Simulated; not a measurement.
# BN with one N vacancy: a line through an energy map, part 2 of 2

Aim: follow the energy of BN with one N vacancy (15 atoms in the cell, cell charge +3) along one coordinate, shift of N9 across the path, along [2 1 0], with the other held at path of N9 from its site (0) to the vacancy (1), 2.554 Å = 0.250.

DFT PBE, scalar-relativistic, plane waves, PAW. The steps go on from the part before.

## (5) Grid point (0.250, 0.000 Å)

input.yaml

```yaml
crystal:
  lattice:
    - [-1.2770455854, -2.2119078376, -4.2240394007]
    - [-1.2770455854, -2.2119078376, 4.2240394007]
    - [-2.5540911709, 4.423815675, 0.0]
  atoms:
    - { symbol: B, position: [0.666752699, 0.6665806343, 0.8333333333] }
    - { symbol: B, position: [0.666752699, 0.6665806343, 0.3333333333] }
    - { symbol: B, position: [0.166752699, 0.1665806343, 0.8333333333] }
    - { symbol: B, position: [0.166752699, 0.1665806343, 0.3333333333] }
    - { symbol: B, position: [0.0834193657, 0.583247301, 0.1666666667] }
    - { symbol: B, position: [0.0834193657, 0.583247301, 0.6666666667] }
    - { symbol: B, position: [0.5834193657, 0.083247301, 0.1666666667] }
    - { symbol: B, position: [0.5834193657, 0.083247301, 0.6666666667] }
    - { symbol: "N", position: [0.8540806343, 0.479252699, 0.4583333333] }
    - { symbol: "N", position: [0.3540806343, 0.979252699, 0.8333333333] }
    - { symbol: "N", position: [0.3540806343, 0.979252699, 0.3333333333] }
    - { symbol: "N", position: [0.270747301, 0.3959193657, 0.1666666667] }
    - { symbol: "N", position: [0.270747301, 0.3959193657, 0.6666666667] }
    - { symbol: "N", position: [0.770747301, 0.8959193657, 0.1666666667] }
    - { symbol: "N", position: [0.770747301, 0.8959193657, 0.6666666667] }
total_charge: 3
basis:
  ecutwfc: 420
kpoints:
  mp_grid: { grid: [6, 6, 6] }
hamiltonian:
  xc: pbe
  pseudopotentials: { kind: paw, paw: { folder: soft_1 } }
scf:
  occupations: { method: gaussian, width: 0.05 }
output:
  forces: true
  stress: true
  eigenvalues: true
  write_density: true
  write_potential: true
  elf: true
  volumetric_format: npy
```

On the command line:

```
$ dft run input.yaml --threads 4 --pin off --max-ram 8192MiB --backend cpu --events-out ev --progress --plain --runs-dir out
```

Log:

```text
Warning: RAYON_NUM_THREADS=4 ignored (pool sized by the plan → 4); use --threads N
Engine: dft, x86_64-unknown-linux-gnu
Pseudopotentials: kind: paw
Pseudopotential: B, paw, valence charge 3, recommended cutoff 420 eV (normal), <dir>
Pseudopotential: N, paw, valence charge 5, recommended cutoff 420 eV (normal), <dir>
Functional definition: PBE
  parameter kappa = 0.804
  parameter beta = 0.06672455060314922
  exchange = pbe_x(kappa = kappa, mu = beta*pi^2/3)
  correlation = pbe_c(beta = beta)
Crystal: 15 atoms, lattice volume = 95.453 Å³
Basis set: ecut = 420 eV, 1881 PW (Γ), exchange–correlation on 72×72×72 points (8 copies of the dense FFT grid, shifted against one another)
Bands: 43, of which v1, the nominal top of the filled ones, is band 28 counted from 1 (27 counted from 0)
Symmetry: 1 space group operations
Space group: P1 (ITA 1), of the structure as read, at distance tolerance 4.6e-5 Å
k-points: 112 of 216 (time reversal used)
Non-local potential: B, projectors of the file, l = 0: 2, l = 1: 2, l = 2: 1
Non-local potential: N, projectors of the file, l = 0: 2, l = 1: 2, l = 2: 1
PAW form: soft (Blöchl's): semilocal exchange-correlation on the pseudo side does not see the compensation charge
PAW one-centre angular grid: B, 110 points (default); XC on 64 Gauss nodes
PAW one-centre angular grid: N, 110 points (default); XC on 64 Gauss nodes
Initial density: superposition of atomic densities (chi_scale 0.1, normalization cell, long waves kept (reshape's long-wave potential 0.07 eV rms))
Initial wavefunctions: pseudopotential atomic-orbital guess
Functional: x = pbe(κ = 0.804, μ = 0.2195149727645171), c = pbe(β = 0.06672455060314922)
SCF iter   1: F=—  HF=-3988.748650 eV  |F-HF|=—  |Δ(HF+E_count)|=         —  Δρ=2.21e-1  dr2=5.26e1  ethr=3.10e-3  ⟨swp⟩=6.0  Hψ=19179  notcnv=0  defer=617
preconditioner: auto → Resta (q_TF=auto, 2.496 Å⁻¹)  ε∞=3.8  [insulator: Δε(μ)=2.231 eV  Ē_g=16.864 eV  σ=0.050 eV  W_gap=1.00  n_scr=18 (ndim 8)  ℏωp=28.4 eV  f_vac=0.000  D(μ)=0.00/eV (n_scr^D=0)  ε∞_Penn≈3.8]
SCF iter   2: F=—  HF=-3973.702034 eV  |F-HF|=—  |Δ(HF+E_count)|=    1.50e1  Δρ=7.51e-2  dr2=3.93e0  ethr=3.10e-3  ⟨swp⟩=4.0  Hψ=11208  notcnv=0  defer=1216
preconditioner: auto → Kerker (q_TF=auto, 2.496 Å⁻¹)  [metal: Δε(μ)=0.004 eV  Ē_g=15.447 eV  σ=0.050 eV  W_gap=0.05  n_scr=18 (ndim 8)  ℏωp=28.4 eV  f_vac=0.000  D(μ)=1.14/eV (n_scr^D=2)]
SCF iter   3: F=—  HF=-3972.938325 eV  |F-HF|=—  |Δ(HF+E_count)|=   7.64e-1  Δρ=3.95e-2  dr2=1.10e0  ethr=3.10e-3  ⟨swp⟩=2.5  Hψ=6612  notcnv=0  defer=1190
SCF iter   4: F=—  HF=-3972.701225 eV  |F-HF|=—  |Δ(HF+E_count)|=   2.37e-1  Δρ=6.13e-3  dr2=4.19e-2  ethr=1.96e-3  ⟨swp⟩=2.9  Hψ=7377  notcnv=0  defer=1184
SCF iter   5: F=—  HF=-3972.706951 eV  |F-HF|=—  |Δ(HF+E_count)|=   5.73e-3  Δρ=1.88e-3  dr2=5.20e-3  ethr=7.48e-5  ⟨swp⟩=3.2  Hψ=7883  notcnv=0  defer=1154
SCF iter   6: F=—  HF=-3972.707122 eV  |F-HF|=—  |Δ(HF+E_count)|=   1.70e-4  Δρ=4.25e-4  dr2=2.59e-4  ethr=9.28e-6  ⟨swp⟩=2.4  Hψ=6165  notcnv=0  defer=1153
SCF iter   7: F=—  HF=-3972.707130 eV  |F-HF|=—  |Δ(HF+E_count)|=   8.14e-6  Δρ=1.08e-4  dr2=1.54e-5  ethr=4.62e-7  ⟨swp⟩=2.3  Hψ=6409  notcnv=0  defer=1153
SCF iter   8: F=—  HF=-3972.707121 eV  |F-HF|=—  |Δ(HF+E_count)|=   8.72e-6  Δρ=3.77e-5  dr2=2.02e-6  ethr=2.75e-8  ⟨swp⟩=2.8  Hψ=7805  notcnv=0  defer=1153
SCF iter   9: F=-3972.707121 eV  HF=-3972.707121 eV  |F-HF|=1.76e-9  |Δ(HF+E_count)|=   5.06e-8  Δρ=8.12e-6  dr2=9.08e-8  ethr=1.79e-10  ⟨swp⟩=17.2  Hψ=42625  notcnv=0
SCF 1 converged in 9 iterations: F = -3972.707121 eV  dr2 = 9.08e-8
SCF converged after 9 iterations
Free energy (F): -3972.707121 eV
Harris-Foulkes:  -3972.707121 eV  (|F-HF|=1.76e-9)
Internal energy: -3972.703381 eV  (E = F + TS)
E sigma→0 (E₀):  -3972.705251 eV
Entropy (-TS):   -0.003740 eV (-0.249 meV/atom)
Fermi energy:    9.227284 eV
--- Per-component energies (eV) ---
  E_band       = 122.741397
  E_kinetic    = 1249.068524
  E_local      = -1355.708387  (includes V_loc(G=0)·N_el)
  E_nonlocal   = 304.975996
  E_hartree    = 438.797946
  E_xc         = -644.076700
  E_vxc        = -791.487547  (∫ρ·V_xc dr)
  E_paw        = -1520.491622  (= ΣΔE_a)
  E_vpaw       = -161.707115  (= ΣTr[D̂ρ^β])
  E_aug_tail   = 0.006241  (compensation charges beyond the density's cutoff)
  E_ewald      = -2445.275379
  E_smearing   = -0.003740  (= −TS)
  E_closure    = 0.000000  (closes the sum)
  E_deformation_potential = 58.272820  (in the stress; not in F)
  Σ components = -3972.707121   (vs F -3972.707121, Δ=0.00e0)
--- Forces (eV/Å), atoms counted from 1 ---
  atom   1  B      0.03742875     0.11787601     4.78026508
  atom   2  B     -1.19442109     1.36718851     1.02257949
  atom   3  B      0.45832960    -0.00766189    -0.11137975
  atom   4  B      0.06525219     0.18230262     0.08559572
  atom   5  B     -3.67654883    -0.74063847    -2.87628935
  atom   6  B    -22.62232571     1.56921516   -14.14402266
  atom   7  B      0.05718651     1.73056394    -0.49729663
  atom   8  B      3.36572471     2.77246060    -1.80320749
  atom   9  N     26.16686701    -7.54683464    13.28046671
  atom  10  N     -3.11945625    -0.89319118     0.92221678
  atom  11  N      1.63573758     1.31183144     0.85941666
  atom  12  N      0.78419863     0.27460784     1.70703692
  atom  13  N     -0.96822398     0.15232896    -1.66205418
  atom  14  N      0.26082340    -0.11277173    -2.39276929
  atom  15  N     -1.25038898    -0.17724142     0.82946570
  max |Σ_I F_I| component: 1.84e-4 eV/Å
--- Stress (GPa, compression-positive) ---
       55.585285      -4.259568      18.297567
       -4.259561      24.792520      -0.671791
       18.297566      -0.671798      27.441955
  P = ⅓ Tr σ = 35.9399 GPa (359.399 kbar)
--- Band table (eV; the first three rows and the last of 112) ---
  k-point 0: bands = ["-9.5377", "-6.4768", "-5.6491", "-5.4678", "-5.0431", "-4.9548", "-4.6207", "0.0619", "0.6579", "0.8206", "0.9880", "1.1629", "1.9655", "2.5718", "4.1516", "4.6897", "5.1165", "5.9825", "6.0831", "6.7054", "6.8005", "7.1451", "7.3721", "7.5966", "7.8868", "8.9304", "9.2427", "9.4189", "9.6335", "14.0394", "14.5755", "15.4573", "16.7528", "17.1735", "17.4008", "17.5119", "18.3012", "18.6717", "18.7834", "19.3513", "19.4393", "20.1795", "20.3357"]
  k-point 1: bands = ["-9.4110", "-6.7091", "-5.8366", "-5.4506", "-5.0778", "-4.9918", "-4.5438", "0.1939", "0.7716", "1.0742", "1.2238", "1.5594", "2.2807", "2.4371", "3.5427", "4.7113", "5.4867", "5.9561", "6.1722", "6.2749", "6.6292", "6.9104", "7.1878", "7.5979", "7.8220", "8.7382", "9.0885", "9.2827", "9.4631", "13.6904", "14.5516", "15.0864", "16.9599", "17.2822", "17.6598", "18.0926", "18.4885", "18.8221", "19.1449", "19.4849", "19.7622", "20.3431", "20.6389"]
  k-point 2: bands = ["-9.0589", "-7.3791", "-5.9475", "-5.2929", "-5.1437", "-5.0620", "-4.6699", "0.5587", "1.0622", "1.5975", "1.7782", "2.2415", "2.5266", "2.6924", "3.4689", "4.3928", "4.9813", "5.2244", "5.3379", "6.3347", "6.6455", "6.8677", "7.1686", "7.3895", "7.7714", "8.1153", "8.7899", "9.0978", "9.5832", "12.7356", "14.3266", "14.7545", "16.9946", "17.8091", "18.2347", "18.6522", "19.1034", "19.3358", "19.7248", "20.0289", "20.4139", "20.9164", "21.0794"]
  k-point 111: bands = ["-7.8854", "-7.0371", "-6.9483", "-6.6167", "-6.3484", "-4.9750", "-4.0423", "0.7585", "1.7666", "2.5561", "2.8308", "3.1303", "3.5715", "3.6549", "3.9554", "4.3621", "4.9390", "5.0252", "5.2761", "5.6763", "5.9601", "6.2452", "6.4420", "6.6548", "7.6743", "7.8802", "7.9455", "8.2610", "9.7796", "12.3259", "12.8550", "13.7845", "16.2233", "16.5760", "17.9204", "18.7027", "18.9742", "19.2800", "19.4341", "20.6876", "21.9234", "22.1733", "22.3802"]
```

It took 10 s on 4 threads of Intel Xeon 6975P-C (Granite Rapids), shared host; peak memory 0.68 GiB.

Density in a lattice plane of the grid's cell (edges 4.94 and 4.94 Å, at 0.167 of the third edge), which holds B and N.

Ten even steps from '0' (0.11 e/Å³) to '9' (3.44 e/Å³):
```
100001122211111247999742
000011222110011369999621
000012221100001379986310
000112210000001367752100
001121100000001244321000
011211100000001122100000
011111100000001110000000
100011111111110000000000
000122233322110000000000
011234566542100000000000
012246899742100000000000
011368999631000000000000
001369996310000000000000
001367753100000000000000
001244321000000000000000
001121100000000110000000
001110000000011111000000
110000000001110111111111
110000000111111122233322
100000111122111234567642
```
Columns run along the first of these edges and rows up along the second, over one cell in 24 and 20 even steps from the bottom left corner. Atoms in the plane (fractional): B at (0.08, 0.58), B at (0.58, 0.08), N at (0.27, 0.40), N at (0.77, 0.90).

ELF in the same plane.

Ten even steps from ' ' (0.00) to '@' (0.91):
```
++::::--==++**####%%%%**----**@@@@%%++--++%%@@%%
--..::--++**########**==--++##@@%%++....==##%%**
....::++**########**==::::==##%%##==::--**##++::
  ::++##%%%%%%##++--......==##%%%%########++::..
::++##%%@@%%##++--..    ..==**%%@@%%%%##++::..  
==**######**++--..      ..--**%%%%%%##++::....::
++==--::::--------::::::::--++**##**==::....::==
::      ..++**********++==========--::....::====
..    --##@@@@%%%%%%%%%%**++--::::......::--++--
::::++@@@@@@%%####%%@@%%##++--::........::==++--
==##@@@@@@%%++--==##%%%%**--::........::--==++==
**##%%@@%%==....==##%%**--..    ....::::::--====
==**##%%**==::==**##**--..    ..::::::::::::::--
::==##%%%%########++::..    ..::------::........
..==##%%@@@@%%##==::      ..::--====--::..      
..--**%%@@%%**==..    ....::::::::----::..      
::--==****++--..  ....::::..    ..::====--::::::
==--------::::..::----==::      ::++####****++++
**==::::::----====++**++::    ::**@@@@%%%%%%%%%%
##==::::--==++**######**--..--##@@@@@@####%%@@@@
```
Columns run along the first of these edges and rows up along the second, over one cell in 24 and 20 even steps from the bottom left corner. Atoms in the plane (fractional): B at (0.08, 0.58), B at (0.58, 0.08), N at (0.27, 0.40), N at (0.77, 0.90).

Both are smooth fields of the valence electrons: close to the nuclei they are not physical.

The highest ELF values outside the cores: 0.93 on the B–N line, 0.8 Å from B; 0.91 between the atoms, 0.6 Å from N.

## (6) Point (0.250, 0.175 Å)

Changes to input.yaml since step 5:

```diff
@@ -14,3 +14,3 @@
     - { symbol: B, position: [0.5834193657, 0.083247301, 0.6666666667] }
-    - { symbol: "N", position: [0.8540806343, 0.479252699, 0.4583333333] }
+    - { symbol: "N", position: [0.8145220241, 0.4396940888, 0.4385540282] }
     - { symbol: "N", position: [0.3540806343, 0.979252699, 0.8333333333] }
```

On the command line:

```
$ dft run input.yaml --threads 4 --pin off --max-ram 8192MiB --backend cpu --events-out ev --progress --plain --runs-dir out
```

Log (excerpt; [...] marks lines left out):

```text
Warning: RAYON_NUM_THREADS=4 ignored (pool sized by the plan → 4); use --threads N
[...]
[... 4 set-up lines as earlier in the session ...]
[...]
Crystal: 15 atoms, lattice volume = 95.453 Å³
Basis set: ecut = 420 eV, 1881 PW (Γ), exchange–correlation on 72×72×72 points (8 copies of the dense FFT grid, shifted against one another)
Bands: 43, of which v1, the nominal top of the filled ones, is band 28 counted from 1 (27 counted from 0)
[... 2 set-up lines as earlier in the session ...]
k-points: 112 of 216 (time reversal used)
[...]
SCF iter   1: F=—  HF=-3989.644533 eV  |F-HF|=—  |Δ(HF+E_count)|=         —  Δρ=2.12e-1  dr2=4.89e1  ethr=3.10e-3  ⟨swp⟩=6.0  Hψ=19070  notcnv=0  defer=619
[...]
SCF converged after 9 iterations
Free energy (F): -3974.879410 eV
[...]
E sigma→0 (E₀):  -3974.876931 eV
Entropy (-TS):   -0.004958 eV (-0.331 meV/atom)
Fermi energy:    9.256257 eV
[...]
--- Forces (eV/Å), atoms counted from 1 ---
  atom   1  B      0.02848976     0.05759327     4.73491375
  atom   2  B     -1.03436644     1.66516851     0.98999319
  atom   3  B      0.44199018    -0.07822813    -0.15241632
  atom   4  B      0.05020568     0.18999998     0.08512850
  atom   5  B     -3.54861475    -1.03616600    -2.97567248
  atom   6  B    -10.44908265    -1.48917569    -6.83699118
  atom   7  B      0.69797095     1.79635005    -0.78023785
  atom   8  B      3.32346830     2.65520993    -1.90437921
[...]
--- Stress (GPa, compression-positive) ---
       40.450471       1.807048       7.216898
        1.807046      24.779084       2.513950
        7.216896       2.513949      20.989133
  P = ⅓ Tr σ = 28.7396 GPa (287.396 kbar)
--- Band table (eV; the first three rows and the last of 112) ---
[...]
```

Run time: 9.3 s. Hardware: 4 threads of Intel Xeon 6975P-C (Granite Rapids), shared host; peak memory 0.68 GiB.

## (7) The run at (0.250, 0.350 Å)

Changes to input.yaml since step 6:

```diff
@@ -14,3 +14,3 @@
     - { symbol: B, position: [0.5834193657, 0.083247301, 0.6666666667] }
-    - { symbol: "N", position: [0.8145220241, 0.4396940888, 0.4385540282] }
+    - { symbol: "N", position: [0.7749634139, 0.4001354785, 0.4187747231] }
     - { symbol: "N", position: [0.3540806343, 0.979252699, 0.8333333333] }
```

On the command line:

```
$ dft run input.yaml --threads 4 --pin off --max-ram 8192MiB --backend cpu --events-out ev --progress --plain --runs-dir out
```

Log (excerpt; [...] marks lines left out):

```text
Warning: RAYON_NUM_THREADS=4 ignored (pool sized by the plan → 4); use --threads N
[...]
[... 4 set-up lines as earlier in the session ...]
[...]
Crystal: 15 atoms, lattice volume = 95.453 Å³
Basis set: ecut = 420 eV, 1881 PW (Γ), exchange–correlation on 72×72×72 points (8 copies of the dense FFT grid, shifted against one another)
Bands: 43, of which v1, the nominal top of the filled ones, is band 28 counted from 1 (27 counted from 0)
[... 2 set-up lines as earlier in the session ...]
k-points: 112 of 216 (time reversal used)
[...]
SCF iter   1: F=—  HF=-3989.157021 eV  |F-HF|=—  |Δ(HF+E_count)|=         —  Δρ=2.08e-1  dr2=4.82e1  ethr=3.10e-3  ⟨swp⟩=6.0  Hψ=19462  notcnv=0  defer=620
[...]
SCF converged after 9 iterations
Free energy (F): -3974.982750 eV
[...]
E sigma→0 (E₀):  -3974.980915 eV
Entropy (-TS):   -0.003670 eV (-0.245 meV/atom)
Fermi energy:    9.336062 eV
[...]
--- Forces (eV/Å), atoms counted from 1 ---
  atom   1  B     -0.06129535     0.16081674     4.51804833
  atom   2  B     -0.64584601     1.88569119     1.19787516
  atom   3  B      0.40910645    -0.10304657    -0.03919123
  atom   4  B      0.13492689     0.28135290     0.33999274
  atom   5  B     -2.77451278    -1.47882340    -3.20149494
  atom   6  B     -3.46258951    -1.69710446    -3.69129171
  atom   7  B      3.71893362     1.45230810    -2.30073237
  atom   8  B      2.86504795     2.58373730    -1.96674556
[...]
--- Stress (GPa, compression-positive) ---
       34.884887       2.454258      -0.821928
        2.454259      26.130322       4.097509
       -0.821929       4.097506      18.720046
  P = ⅓ Tr σ = 26.5784 GPa (265.784 kbar)
--- Band table (eV; the first three rows and the last of 112) ---
[...]
```

Wall time 9.5 s (4 threads of Intel Xeon 6975P-C (Granite Rapids), shared host); peak memory 0.68 GiB.

## (8) Grid point (0.250, 0.700 Å)

Changes to input.yaml since step 7:

```diff
@@ -14,3 +14,3 @@
     - { symbol: B, position: [0.5834193657, 0.083247301, 0.6666666667] }
-    - { symbol: "N", position: [0.7749634139, 0.4001354785, 0.4187747231] }
+    - { symbol: "N", position: [0.6958461934, 0.3210182581, 0.3792161129] }
     - { symbol: "N", position: [0.3540806343, 0.979252699, 0.8333333333] }
```

On the command line:

```
$ dft run input.yaml --threads 4 --pin off --max-ram 8192MiB --backend cpu --events-out ev --progress --plain --runs-dir out
```

Log (excerpt; [...] marks lines left out):

```text
Warning: RAYON_NUM_THREADS=4 ignored (pool sized by the plan → 4); use --threads N
[...]
[... 4 set-up lines as earlier in the session ...]
[...]
Crystal: 15 atoms, lattice volume = 95.453 Å³
Basis set: ecut = 420 eV, 1881 PW (Γ), exchange–correlation on 72×72×72 points (8 copies of the dense FFT grid, shifted against one another)
Bands: 43, of which v1, the nominal top of the filled ones, is band 28 counted from 1 (27 counted from 0)
[... 2 set-up lines as earlier in the session ...]
k-points: 112 of 216 (time reversal used)
[...]
SCF iter   1: F=—  HF=-3984.142486 eV  |F-HF|=—  |Δ(HF+E_count)|=         —  Δρ=2.13e-1  dr2=4.91e1  ethr=3.10e-3  ⟨swp⟩=6.0  Hψ=19370  notcnv=0  defer=572
[...]
SCF converged after 8 iterations
Free energy (F): -3970.028498 eV
[...]
E sigma→0 (E₀):  -3970.026958 eV
Entropy (-TS):   -0.003079 eV (-0.205 meV/atom)
Fermi energy:    9.601740 eV
[...]
--- Forces (eV/Å), atoms counted from 1 ---
  atom   1  B     -0.50157363     0.47737797     3.79671583
  atom   2  B      0.19790414     1.69544609     2.37406342
  atom   3  B      0.30452407    -0.08538465     0.48653083
  atom   4  B      0.53057308     0.65867004     1.76554230
  atom   5  B     -0.21105481    -2.42180764    -3.48889926
  atom   6  B      0.22225390    -0.16617849    -2.52564271
  atom   7  B     22.28727136    -3.91348689   -13.58308607
  atom   8  B      1.20681495     2.92461364    -2.22598497
[...]
--- Stress (GPa, compression-positive) ---
       53.277090     -10.084530     -18.976499
      -10.084526      30.454940       9.436375
      -18.976497       9.436374      27.130680
  P = ⅓ Tr σ = 36.9542 GPa (369.542 kbar)
--- Band table (eV; the first three rows and the last of 112) ---
[...]
```

It took 10 s on 4 threads of Intel Xeon 6975P-C (Granite Rapids), shared host; peak memory 0.68 GiB.

## (9) Results

This closing draws on all 2 parts.

```
shift of N9 across the path, along [2 1 0] (Å)  step  energy (eV)  slope (eV per Å)  largest force on an atom (eV/Å)
                                        −0.175     3          6.7             −31.9                             55.5
                                         0.000     5          2.3             −18.9                             30.3
                                         0.175     6         0.10              −6.2                             13.5
                                         0.350     7          0.0               4.7                              7.5
                                         0.525     –          1.7              14.2                             15.1
                                         0.700     8          5.0              23.5                             27.8
```

Energies count from the lowest point of the line. Rows without a step come from runs not printed here or follow by symmetry. Slopes come from the forces (and the stress, where the cell changes), not from differences of energies.

```csv
run,outcome
"step 4, run with ecutwfc 14.7 Ry, occupations.method fermi_dirac, occupations.width 0.025, accuracy low (against step 3)",+1.60 eV/atom; the pressure goes from 48.1 to 75.9 GPa; the largest force goes from 55.46 to 57.12 eV/Å
```

The lowest point of the line is at 0.350 Å. A fit to energies and slopes at the lowest point and its two neighbours puts the minimum at 0.2704 Å, with a curvature of about 62 eV per Å². The highest point computed, at −0.175 Å, lies 6.7 eV above the lowest. This is one cut through a surface in two coordinates; the map's lowest point lies off it. The cell is charged and small, and no correction for images or background is made. The gap on the mesh closes on part of the grid. The final runs have no spin polarisation, so no magnetic state was tried and one may lie lower. Where forces pass 15 eV/Å atoms stand far too close, the PAW spheres overlap strongly and those numbers are rough.

The gaps are Kohn-Sham values of a semilocal functional, not quasiparticle or optical gaps. Such gaps usually fall short of the measured ones.
